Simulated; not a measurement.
# WN2 (singlet): density functionals in def2-TZVPP, part 2 of 2

Earlier steps stand in the parts before.

## 7. wB97M-V (unrestricted)

in.yaml

```yaml
crystal:
  periodic: [false, false, false]
  atoms:
    - {symbol: W, position_ang: [0.000000, 0.000000, 1.628917]}
    - {symbol: N, position_ang: [0.000000, 0.000000, -0.252263]}
    - {symbol: N, position_ang: [0.000000, 0.000000, -1.376654]}
basis:
  gaussian: {orbitals: def2-TZVPP}
magnetization: {spin_polarized: true, initial_magnetization: 0}
hamiltonian: {xc: {name: wB97M-V}}
output: {orbitals: {seedname: orbitals}}
```

Command:

```bash
$ dft run in.yaml --threads 2 --pin off --events-out ev --progress --plain --max-ram 24576MiB --backend cuda --devices 0, --max-vram 18GiB
```

Log:

```text
Functional definition: wB97M-V
  name "wB97M-V"
  cite "Mardirossian & Head-Gordon, J. Chem. Phys. 144, 214110 (2016) doi:10.1063/1.4952647"
  cite "Becke, J. Chem. Phys. 107, 8554 (1997) doi:10.1063/1.475007"
  cite "Vydrov & Van Voorhis, J. Chem. Phys. 133, 244103 (2010) doi:10.1063/1.3521275"
  # Of w^i u^j: cxij and so on, Table III.
  parameter omega = 0.3/bohr
  parameter cx = 0.15
  parameter cx01 = 1.007
  parameter cx10 = 0.259
  parameter css00 = 0.443
  parameter css04 = -1.437
  parameter css10 = -4.535
  parameter css20 = -3.390
  parameter css43 = 4.278
  parameter cos00 = 1.000
  parameter cos10 = 1.358
  parameter cos20 = 2.924
  parameter cos21 = -8.812
  parameter cos60 = -1.390
  parameter cos61 = 9.142
  parameter b = 6.0
  parameter c = 0.01
  gx(w, u) = 1 - cx + cx01*u + cx10*w
  gss(w, u) = css00 + css04*u^4 + css10*w + css20*w^2 + css43*w^4*u^3
  gos(w, u) = cos00 + cos10*w + (cos20 + cos21*u)*w^2 + (cos60 + cos61*u)*w^6
  exchange = spin_sum(e_x_unif_sr(omega)*gx(b97_w, b97_u_x)) + cx*exact_x_sr(omega) + exact_x_lr(omega)
  correlation = spin_sum(e_c_pw_mod_same_spin*gss(b97_w, b97_u_same))
      + integral(e_c_pw_mod_opposite_spin*gos(b97_w_opposite, b97_u_opposite)) + vv10(b, c)
650 factors; their error is unknown
136 factors; integrals over basis functions are off by at most 1.0e-4 eV
mean field evaluation 1: about -4779.1093 eV, gradient 6.3e1 eV
mean field evaluation 2: about -4403.7161 eV, gradient 2.2e2 eV
mean field evaluation 4: about -4798.1444 eV, gradient 5.3e0 eV
mean field evaluation 8: about -4798.3197 eV, gradient 1.3e-1 eV
mean field evaluation 16: about -4798.3283 eV, gradient 7.8e-4 eV
mean field evaluation 32: about -4798.3884 eV, gradient 7.7e-1 eV
mean field evaluation 64: about -4798.8841 eV, gradient 1.5e-4 eV
mean field evaluation 96: about -4798.8914 eV, gradient 1.1e-1 eV
mean field evaluation 128: about -4798.8418 eV, gradient 7.6e-3 eV
mean field evaluation 160: about -4798.8847 eV, gradient 1.3e-1 eV
mean field evaluation 192: about -4798.7725 eV, gradient 1.2e0 eV
mean field -4798.89679904 eV, -176.3562045555 hartree, gradient 9.8e-6 eV, S^2 1.438671; 21 other end points of the search recorded, 0 dependent functions left out
reference -4798.89683716 eV, -176.3562059566 hartree; 14, 14 occupied and 104, 104 virtual orbitals, 650 factors
Total energy: -4798.89683716 eV, -176.3562059566 hartree
```

Run time: 41 s. Hardware: 1 × H100 (card shared with other runs) with 2 threads of AMD EPYC 7R13, shared host; peak host memory 0.93 GiB.

From the report: ⟨S²⟩ of the determinant 1.439 (pure singlet: 0.00). The determinant is far from a pure spin state, so its energy mixes those of several spin states (harmless only where they are near-degenerate, as at dissociation).

## 8. B2PLYP (unrestricted)

in.yaml, as its differences from that of step 7:

```diff
@@ -9,3 +9,3 @@
 magnetization: {spin_polarized: true, initial_magnetization: 0}
-hamiltonian: {xc: {name: wB97M-V}}
-output: {orbitals: {seedname: orbitals}}
+hamiltonian: {xc: {name: B2PLYP}}
+correlation: {electrons: outside_noble_gas}
```

Same command.

Log:

```text
Functional definition: B2PLYP
  name "B2PLYP"
  cite "Grimme, J. Chem. Phys. 124, 034108 (2006) doi:10.1063/1.2148954"
  cite "Becke, Phys. Rev. A 38, 3098 (1988) doi:10.1103/PhysRevA.38.3098"
  cite "Lee, Yang & Parr, Phys. Rev. B 37, 785 (1988) doi:10.1103/PhysRevB.37.785"
  parameter a = 0.53
  parameter c = 0.27
  exchange = (1 - a)*b88_x + a*exact_x
  correlation = (1 - c)*lyp_c + c*(mp2_os + mp2_ss)
774 factors; integrals over basis functions are off by at most 1.1e-3 eV
mean field evaluation 1: about -4767.7319 eV, gradient 6.6e1 eV
mean field evaluation 2: about -4767.9097 eV, gradient 6.5e1 eV
mean field evaluation 4: about -4787.4037 eV, gradient 1.4e1 eV
mean field evaluation 8: about -4788.9890 eV, gradient 6.1e-1 eV
mean field evaluation 16: about -4789.0083 eV, gradient 6.2e-3 eV
mean field evaluation 32: about -4789.1146 eV, gradient 9.8e-1 eV
mean field evaluation 64: about -4789.9509 eV, gradient 6.2e-1 eV
mean field evaluation 96: about -4789.9927 eV, gradient 2.4e-1 eV
mean field evaluation 128: about -4789.3187 eV, gradient 5.0e-2 eV
mean field evaluation 160: about -4788.8322 eV, gradient 2.3e-1 eV
mean field evaluation 192: about -4789.9992 eV, gradient 1.6e-1 eV
mean field evaluation 224: about -4788.8448 eV, gradient 3.0e-2 eV
mean field evaluation 256: about -4789.8655 eV, gradient 1.1e-2 eV
mean field evaluation 288: about -4789.0083 eV, gradient 9.6e-3 eV
mean field evaluation 320: about -4789.9833 eV, gradient 1.0e0 eV
mean field evaluation 352: about -4789.9676 eV, gradient 2.1e-1 eV
mean field evaluation 384: about -4789.9778 eV, gradient 9.2e-1 eV
mean field evaluation 416: about -4790.0043 eV, gradient 1.5e-1 eV
mean field evaluation 448: about -4790.0037 eV, gradient 6.2e-2 eV
mean field -4790.00537530 eV, -176.0294507599 hartree, gradient 2.5e-6 eV, S^2 1.786807; 19 other end points of the search recorded, 0 dependent functions left out
6 core orbitals not correlated: weight in the atoms' cores, before any rotation towards them, 0.995 or more for the frozen orbitals, at most 0.003 for the correlated occupied ones
reference -4790.00549496 eV, -176.0294551573 hartree; 8, 8 occupied and 104, 104 virtual orbitals, 774 factors
second order -18.52585515 eV of doubles, -0.00000000 eV of singles
Total energy: -4795.00747584 eV, -176.2132745645 hartree
```

It took 30 s on 1 × H100 (card shared with other runs) with 2 threads of AMD EPYC 7R13, shared host; peak host memory 0.82 GiB.

From the report: ⟨S²⟩ of the determinant 1.787 (pure singlet: 0.00). The determinant is far from a pure spin state, so its energy mixes those of several spin states (harmless only where they are near-degenerate, as at dissociation).

## 9. PBE0 (restricted)

in.yaml, as its differences from that of step 8:

```diff
@@ -8,4 +8,2 @@
   gaussian: {orbitals: def2-TZVPP}
-magnetization: {spin_polarized: true, initial_magnetization: 0}
-hamiltonian: {xc: {name: B2PLYP}}
-correlation: {electrons: outside_noble_gas}
+hamiltonian: {xc: {name: PBE0}}
```

Launched as before.

Log:

```text
Functional definition: PBE0
  name "PBE0"
  cite "Adamo & Barone, J. Chem. Phys. 110, 6158 (1999) doi:10.1063/1.478522"
  cite "Perdew, Burke & Ernzerhof, Phys. Rev. Lett. 77, 3865 (1996) doi:10.1103/PhysRevLett.77.3865"
  parent pbe
  parameter a = 0.25
  parameter kappa = 0.804
  parameter beta = 0.06672455060314922
  exchange = (1 - a)*pbe_x(kappa = kappa, mu = beta*pi^2/3) + a*exact_x
  correlation = pbe_c(beta = beta)
710 factors; their error is unknown
mean field evaluation 1: about -4773.4628 eV, gradient 1.0e2 eV
mean field evaluation 2: about -4324.0041 eV, gradient 3.2e2 eV
mean field evaluation 4: about -4797.4224 eV, gradient 1.2e1 eV
mean field evaluation 8: about -4797.7344 eV, gradient 2.9e-1 eV
mean field evaluation 16: about -4797.7558 eV, gradient 8.0e-5 eV
mean field evaluation 32: about -4797.8624 eV, gradient 7.6e-6 eV
mean field -4797.86243183 eV, -176.3181922619 hartree, gradient 7.6e-6 eV, S^2 0.000000; 8 other end points of the search recorded, 0 dependent functions left out
reference -4797.86245562 eV, -176.3181931362 hartree; 14, 14 occupied and 104, 104 virtual orbitals, 710 factors
Total energy: -4797.86245562 eV, -176.3181931362 hartree
```

Wall time 20 s (1 × H100 (card shared with other runs) with 2 threads of AMD EPYC 7R13, shared host); peak host memory 0.78 GiB.

## 10. RPA-PBE

in.yaml, as its differences from that of step 9:

```diff
@@ -8,2 +8,4 @@
   gaussian: {orbitals: def2-TZVPP}
-hamiltonian: {xc: {name: PBE0}}
+magnetization: {spin_polarized: true, initial_magnetization: 0}
+hamiltonian: {xc: {name: PBE}}
+correlation: {method: rpa, electrons: outside_noble_gas}
```

Same command.

Log:

```text
Functional definition: PBE
  name "PBE"
  cite "Perdew, Burke & Ernzerhof, Phys. Rev. Lett. 77, 3865 (1996) doi:10.1103/PhysRevLett.77.3865"
  parent pbe
  parameter kappa = 0.804
  parameter beta = 0.06672455060314922
  exchange = pbe_x(kappa = kappa, mu = beta*pi^2/3)
  correlation = pbe_c(beta = beta)
774 factors; integrals over basis functions are off by at most 1.1e-3 eV
mean field evaluation 1: about -4767.2908 eV, gradient 8.6e1 eV
mean field evaluation 2: about -4767.2892 eV, gradient 8.6e1 eV
mean field evaluation 4: about -4764.7300 eV, gradient 7.7e1 eV
mean field evaluation 8: about -4795.3212 eV, gradient 2.9e1 eV
mean field evaluation 16: about -4799.6285 eV, gradient 2.1e-3 eV
mean field evaluation 32: about -4800.4641 eV, gradient 1.6e-2 eV
mean field evaluation 64: about -4797.8320 eV, gradient 1.8e0 eV
mean field evaluation 96: about -4794.4585 eV, gradient 3.1e0 eV
mean field evaluation 128: about -4800.4622 eV, gradient 3.9e-2 eV
mean field evaluation 160: about -4800.2484 eV, gradient 3.9e0 eV
mean field evaluation 192: about -4800.4631 eV, gradient 1.4e-1 eV
mean field evaluation 224: about -4800.4840 eV, gradient 1.0e-1 eV
mean field evaluation 256: about -4800.3515 eV, gradient 6.7e-1 eV
mean field evaluation 288: about -4800.4706 eV, gradient 1.0e-1 eV
mean field evaluation 320: about -4799.7621 eV, gradient 7.2e0 eV
mean field evaluation 352: about -4800.4832 eV, gradient 4.7e-2 eV
mean field evaluation 384: about -4800.4789 eV, gradient 5.6e-3 eV
mean field evaluation 416: about -4800.2501 eV, gradient 3.3e0 eV
mean field evaluation 448: about -4800.4037 eV, gradient 1.5e0 eV
mean field -4800.48478467 eV, -176.4145619513 hartree, gradient 3.3e-6 eV, S^2 1.657141; 20 other end points of the search recorded, 0 dependent functions left out
6 core orbitals not correlated: weight in the atoms' cores, before any rotation towards them, 0.997 or more for the frozen orbitals, at most 0.002 for the correlated occupied ones
reference -4766.24506033 eV, -175.1562752900 hartree; 8, 8 occupied and 104, 104 virtual orbitals, 774 factors
Total energy: -4789.49544059 eV, -176.0107110052 hartree
```

Wall time 33 s (1 × H100 (card shared with other runs) with 2 threads of AMD EPYC 7R13, shared host); peak host memory 0.88 GiB.

From the report: ⟨S²⟩ of the determinant 1.657 (pure singlet: 0.00). The determinant is far from a pure spin state, so its energy mixes those of several spin states (harmless only where they are near-degenerate, as at dissociation).

## 11. Side by side

| functional | energy (eV) | ⟨S²⟩ | time |
| --- | --- | --- | --- |
| SPW92 | -4775.4640 | 1.464 | 26 s |
| PBE | -4800.4848 | 1.657 | 33 s |
| r2SCAN | -4802.0201 | 1.839 | 33 s |
| PBE0 | -4798.7082 | 1.700 | 18 s |
| B3LYP | -4803.1712 | 1.574 | 23 s |
| wB97M-V | -4798.8968 | 1.439 | 41 s |
| B2PLYP | -4795.0075 | 1.787 | 30 s |
| RKS PBE0 | -4797.8625 | 0.000 | 20 s |
| RPA-PBE | -4789.4954 | 1.657 | 33 s |

Orbital levels of the runs that wrote orbitals: PBE HOMO -4.56, LUMO -4.11 eV; PBE0 HOMO -5.36, LUMO -2.74 eV; wB97M-V HOMO -7.54, LUMO -0.62 eV.

## 12. Outcome

This closing draws on all 2 parts.

```
                quantity                    value
spread of total energies                  27.7 eV
       quickest, slowest  PBE0 18 s, wB97M-V 41 s
```

What this shows: Total energies of different functionals can't be ranked; only differences within one functional count.
